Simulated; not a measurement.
# CH₃ClF₃NW: a spread of methods and bases

How do the results and run time of CH₃ClF₃NW respond when the settings are drawn wide?

Computed with an electronic-structure code, Gaussian basis. Level: the settings change from run to run.

1 further run of the same task is left out (for a known fault of the program). Runs told in other sessions of the task aren't counted.

## 1. The geometry

An earlier PBE0-D4 in a triple-zeta def2 set relaxation fixed the geometry. W takes a core potential in def2 sets; no spin-orbit term is included.

10 atoms, charge 0, spin multiplicity 1.

Atoms are counted from 1 here; the program's logs count them from 0.

Bond lengths: C1–N2 1.414 Å, C1–H8 1.094 Å, C1–H9 1.093 Å, C1–H10 1.093 Å, N2–W3 1.701 Å, W3–F4 1.869 Å, W3–F5 1.866 Å, W3–F6 1.866 Å, W3–Cl7 2.297 Å. Angles: N2–C1–H8 109.5°, N2–C1–H9 110.1°, N2–C1–H10 110.1°, H8–C1–H9 109.0°, H8–C1–H10 109.0°, H9–C1–H10 109.2°, C1–N2–W3 179.3°, N2–W3–F4 106.0°, N2–W3–F5 103.7°, N2–W3–F6 103.7°, N2–W3–Cl7 103.5°, F4–W3–F5 85.3°, F4–W3–F6 85.3°, F4–W3–Cl7 150.5°, F5–W3–F6 152.6°, F5–W3–Cl7 87.9°, F6–W3–Cl7 87.8°.

## 2. r2SCAN50/ANO-RCC-VTZP

Set apart from the defaults: D4 dispersion.

File in.yaml:

```yaml
crystal:
  periodic: [false, false, false]
  atoms:
    - {symbol: C, position_ang: [0.514231, -1.711432, -0.064734]}
    - {symbol: N, position_ang: [0.073526, -0.368698, -0.011159]}
    - {symbol: W, position_ang: [-0.436056, 1.253140, 0.051550]}
    - {symbol: F, position_ang: [-2.302526, 1.205219, 0.143219]}
    - {symbol: F, position_ang: [-0.690118, 1.704495, -1.740993]}
    - {symbol: F, position_ang: [-0.509907, 1.621197, 1.879278]}
    - {symbol: Cl, position_ang: [1.532000, 2.434848, -0.017385]}
    - {symbol: H, position_ang: [1.606531, -1.735140, -0.115596]}
    - {symbol: H, position_ang: [0.188695, -2.249417, 0.829383]}
    - {symbol: H, position_ang: [0.106723, -2.205313, -0.950662]}
basis:
  gaussian: {orbitals: ANO-RCC-VTZP}
hamiltonian: {xc: {name: r2SCAN50}, dispersion: d4}
output: {forces: true}
```

Launch:

```
$ dft run in.yaml --threads 4 --pin off --events-out ev --progress --plain --max-ram 11315MiB
```

Log (excerpt; [...] marks lines left out):

```text
Functional definition: r2SCAN50
  name "r2SCAN50"
  cite "Bursch, Neugebauer, Ehlert & Grimme, J. Chem. Phys. 156, 134105 (2022) doi:10.1063/5.0086040"
  cite "Furness, Kaplan, Ning, Perdew & Sun, J. Phys. Chem. Lett. 11, 8208 (2020) doi:10.1021/acs.jpclett.0c02405"
  cite "Furness, Kaplan, Ning, Perdew & Sun, J. Phys. Chem. Lett. 11, 9248 (2020) doi:10.1021/acs.jpclett.0c03077"
  parent r2scan
[...]
2320 factors; integrals over basis functions are off by at most 1.3e-3 eV
[...]
mean field -462628.33802433 eV, -17001.2778416440 hartree, gradient 4.8e-5 eV, S^2 0.000000; 0 other end points of the search recorded, 0 dependent functions left out
[...]
reference -462628.33803999 eV, -17001.2778422193 hartree; 67, 67 occupied and 263, 263 virtual orbitals, 2320 factors
Total energy: -462628.42780283 eV, -17001.2811409431 hartree
Relativity: scalar
Atom 0 at     0.514231    -1.711432    -0.064734 Å, force     0.069099    -0.202930    -0.007895 eV/Å
Atom 1 at     0.073526    -0.368698    -0.011159 Å, force    -0.562155     1.764775     0.067340 eV/Å
Atom 2 at    -0.436056     1.253140     0.051550 Å, force    -0.041983    -1.574965    -0.031782 eV/Å
Atom 3 at    -2.302526     1.205219     0.143219 Å, force     0.984633     0.071689    -0.046374 eV/Å
Atom 4 at    -0.690118     1.704495    -1.740993 Å, force     0.116701    -0.184872     0.966594 eV/Å
Atom 5 at    -0.509907     1.621197     1.879278 Å, force     0.014293    -0.142270    -0.978950 eV/Å
Atom 6 at     1.532000     2.434848    -0.017385 Å, force    -0.425155    -0.204004     0.012018 eV/Å
Atom 7 at     1.606531    -1.735140    -0.115596 Å, force    -0.374519     0.046169     0.018448 eV/Å
Atom 8 at     0.188695    -2.249417     0.829383 Å, force     0.095886     0.220556    -0.296687 eV/Å
Atom 9 at     0.106723    -2.205313    -0.950662 Å, force     0.123198     0.205851     0.297289 eV/Å
Dipole moment:     0.324666    -0.794257    -0.035022 e Å
```

Run time: 81 s. Hardware: 4 threads of Arm Neoverse V1, shared host; peak memory 2.2 GiB.

Largest force 1.853 eV/Å, dipole 4.12 D.

## 3. SVWN5/def2-SVP

Set apart from the defaults: charge -1, multiplicity 2, relativity set to scalar.

in.yaml, as its differences from that of step 2:

```diff
@@ -14,4 +14,5 @@
 basis:
-  gaussian: {orbitals: ANO-RCC-VTZP}
-hamiltonian: {xc: {name: r2SCAN50}, dispersion: d4}
-output: {forces: true}
+  gaussian: {orbitals: def2-SVP}
+total_charge: -1
+magnetization: {spin_polarized: true, initial_magnetization: 1}
+hamiltonian: {xc: {name: SVWN5}, pseudopotentials: {relativity: scalar}}
```

Same command.

Log:

```text
Functional definition: SVWN5
  name "SVWN5"
  cite "Dirac, Proc. Camb. Phil. Soc. 26, 376 (1930) doi:10.1017/S0305004100016108"
  cite "Slater, Phys. Rev. 81, 385 (1951) doi:10.1103/PhysRev.81.385"
  cite "Vosko, Wilk & Nusair, Can. J. Phys. 58, 1200 (1980) doi:10.1139/p80-159"
  exchange = slater_x
  correlation = vwn5_c
1450 factors; their error is unknown
mean field evaluation 1: about -24985.7791 eV, gradient 4.8e1 eV
mean field evaluation 2: about -24863.0684 eV, gradient 1.6e2 eV
mean field evaluation 4: about -24993.6691 eV, gradient 2.1e1 eV
mean field evaluation 8: about -24995.7215 eV, gradient 1.5e0 eV
mean field evaluation 16: about -24995.6481 eV, gradient 2.1e-2 eV
mean field evaluation 32: about -24994.1963 eV, gradient 6.0e-1 eV
mean field -24995.64814642 eV, -918.5731267221 hartree, gradient 3.2e-5 eV, S^2 0.752264; 4 other end points of the search recorded, 0 dependent functions left out
reference -24995.64820646 eV, -918.5731289285 hartree; 38, 37 occupied and 97, 98 virtual orbitals, 1450 factors
Total energy: -24995.64820646 eV, -918.5731289285 hartree
Relativity: scalar
```

Run time: 2.8 s. Hardware: 4 threads of Arm Neoverse V1, shared host.

⟨S²⟩ 0.752.

## 4. BLYP/ANO-RCC-VTZP

This run has unrestricted orbitals, coordinates scaled by 1.12.

File in.yaml:

```yaml
crystal:
  periodic: [false, false, false]
  atoms:
    - {symbol: C, position_ang: [0.575939, -1.916803, -0.072502]}
    - {symbol: N, position_ang: [0.082349, -0.412942, -0.012499]}
    - {symbol: W, position_ang: [-0.488382, 1.403517, 0.057736]}
    - {symbol: F, position_ang: [-2.578830, 1.349845, 0.160405]}
    - {symbol: F, position_ang: [-0.772933, 1.909035, -1.949912]}
    - {symbol: F, position_ang: [-0.571095, 1.815741, 2.104791]}
    - {symbol: Cl, position_ang: [1.715840, 2.727030, -0.019471]}
    - {symbol: H, position_ang: [1.799315, -1.943357, -0.129468]}
    - {symbol: H, position_ang: [0.211338, -2.519347, 0.928909]}
    - {symbol: H, position_ang: [0.119530, -2.469950, -1.064742]}
basis:
  gaussian: {orbitals: ANO-RCC-VTZP}
magnetization: {spin_polarized: true, initial_magnetization: 0}
hamiltonian: {xc: {name: BLYP}}
output: {forces: true}
```

The command is unchanged.

Log (excerpt; [...] marks lines left out):

```text
Functional definition: BLYP
  name "BLYP"
  cite "Becke, Phys. Rev. A 38, 3098 (1988) doi:10.1103/PhysRevA.38.3098"
  cite "Lee, Yang & Parr, Phys. Rev. B 37, 785 (1988) doi:10.1103/PhysRevB.37.785"
[...]
2583 factors; their error is unknown
[...]
mean field -462672.37671061 eV, -17002.8962335143 hartree, gradient 4.3e-5 eV, S^2 0.000000; 1 other end points of the search recorded, 0 dependent functions left out
[...]
reference -462672.37720531 eV, -17002.8962516941 hartree; 67, 67 occupied and 263, 263 virtual orbitals, 2583 factors
Total energy: -462672.37720531 eV, -17002.8962516941 hartree
Relativity: scalar
Atom 0 at     0.575939    -1.916803    -0.072502 Å, force     0.103555    -0.193462    -0.009366 eV/Å
Atom 1 at     0.082349    -0.412942    -0.012499 Å, force    -0.901883     3.114919     0.114560 eV/Å
Atom 2 at    -0.488382     1.403517     0.057736 Å, force     0.038424    -3.655305    -0.083204 eV/Å
Atom 3 at    -2.578830     1.349845     0.160405 Å, force     3.512542     0.107424    -0.171667 eV/Å
Atom 4 at    -0.772933     1.909035    -1.949912 Å, force     0.513053    -0.834640     3.439266 eV/Å
Atom 5 at    -0.571095     1.815741     2.104791 Å, force     0.164258    -0.676067    -3.506841 eV/Å
Atom 6 at     1.715840     2.727030    -0.019471 Å, force    -2.247816    -1.332546     0.076863 eV/Å
Atom 7 at     1.799315    -1.943357    -0.129468 Å, force    -2.925953     0.294386     0.141988 eV/Å
Atom 8 at     0.211338    -2.519347     0.928909 Å, force     0.764810     1.645280    -2.326647 eV/Å
Atom 9 at     0.119530    -2.469950    -1.064742 Å, force     0.979011     1.530011     2.325050 eV/Å
Dipole moment:     0.465306    -1.024580    -0.047357 e Å
```

Run time: 44 s. Hardware: 4 threads of Arm Neoverse V1, shared host; peak memory 1.4 GiB.

Largest force 3.656 eV/Å, dipole 5.41 D, ⟨S²⟩ 0.000.

## 5. HSE06/def2-TZVP

File in.yaml:

```yaml
crystal:
  periodic: [false, false, false]
  atoms:
    - {symbol: C, position_ang: [0.514231, -1.711432, -0.064734]}
    - {symbol: N, position_ang: [0.073526, -0.368698, -0.011159]}
    - {symbol: W, position_ang: [-0.436056, 1.253140, 0.051550]}
    - {symbol: F, position_ang: [-2.302526, 1.205219, 0.143219]}
    - {symbol: F, position_ang: [-0.690118, 1.704495, -1.740993]}
    - {symbol: F, position_ang: [-0.509907, 1.621197, 1.879278]}
    - {symbol: Cl, position_ang: [1.532000, 2.434848, -0.017385]}
    - {symbol: H, position_ang: [1.606531, -1.735140, -0.115596]}
    - {symbol: H, position_ang: [0.188695, -2.249417, 0.829383]}
    - {symbol: H, position_ang: [0.106723, -2.205313, -0.950662]}
basis:
  gaussian: {orbitals: def2-TZVP}
hamiltonian: {xc: {name: HSE06}}
output: {forces: true}
```

Same command.

Log (excerpt; [...] marks lines left out):

```text
Functional definition: HSE06
  name "HSE06"
  cite "Heyd, Scuseria & Ernzerhof, J. Chem. Phys. 118, 8207 (2003) doi:10.1063/1.1564060"
  cite "Krukau, Vydrov, Izmaylov & Scuseria, J. Chem. Phys. 125, 224106 (2006) doi:10.1063/1.2404663"
  cite "Heyd & Scuseria, J. Chem. Phys. 120, 7274 (2004) doi:10.1063/1.1668634"
  cite "Ernzerhof & Perdew, J. Chem. Phys. 109, 3313 (1998) doi:10.1063/1.476928"
  cite "Perdew, Burke & Ernzerhof, Phys. Rev. Lett. 77, 3865 (1996) doi:10.1103/PhysRevLett.77.3865"
  parent pbe
[...]
  # The whole range is PBE's own exchange, as in plane waves. The composition of these papers is wPBEh.
[...]
1603 factors; their error is unknown
107 factors; integrals over basis functions are off by at most 3.2e-7 eV
[...]
Atom 0 at     0.514231    -1.711432    -0.064734 Å, force     0.000428    -0.005808     0.000237 eV/Å
Atom 1 at     0.073526    -0.368698    -0.011159 Å, force     0.013577    -0.053250    -0.003044 eV/Å
Atom 2 at    -0.436056     1.253140     0.051550 Å, force    -0.022191     0.054869     0.004649 eV/Å
Atom 3 at    -2.302526     1.205219     0.143219 Å, force    -0.004553     0.001028     0.001146 eV/Å
Atom 4 at    -0.690118     1.704495    -1.740993 Å, force    -0.000377     0.002570    -0.004333 eV/Å
Atom 5 at    -0.509907     1.621197     1.879278 Å, force    -0.005382     0.000133     0.006169 eV/Å
Atom 6 at     1.532000     2.434848    -0.017385 Å, force     0.014566     0.016169    -0.004405 eV/Å
Atom 7 at     1.606531    -1.735140    -0.115596 Å, force     0.003673    -0.005001    -0.000240 eV/Å
Atom 8 at     0.188695    -2.249417     0.829383 Å, force     0.000252    -0.005429     0.002066 eV/Å
Atom 9 at     0.106723    -2.205313    -0.950662 Å, force     0.000006    -0.005281    -0.002246 eV/Å
Dipole moment:     0.271464    -0.739172    -0.031096 e Å
```

Run time: 7.5 s. Hardware: 4 threads of Arm Neoverse V1, shared host; peak memory 0.87 GiB.

Largest force 0.059 eV/Å, dipole 3.79 D.

(Part 1 of 2 ends here.)
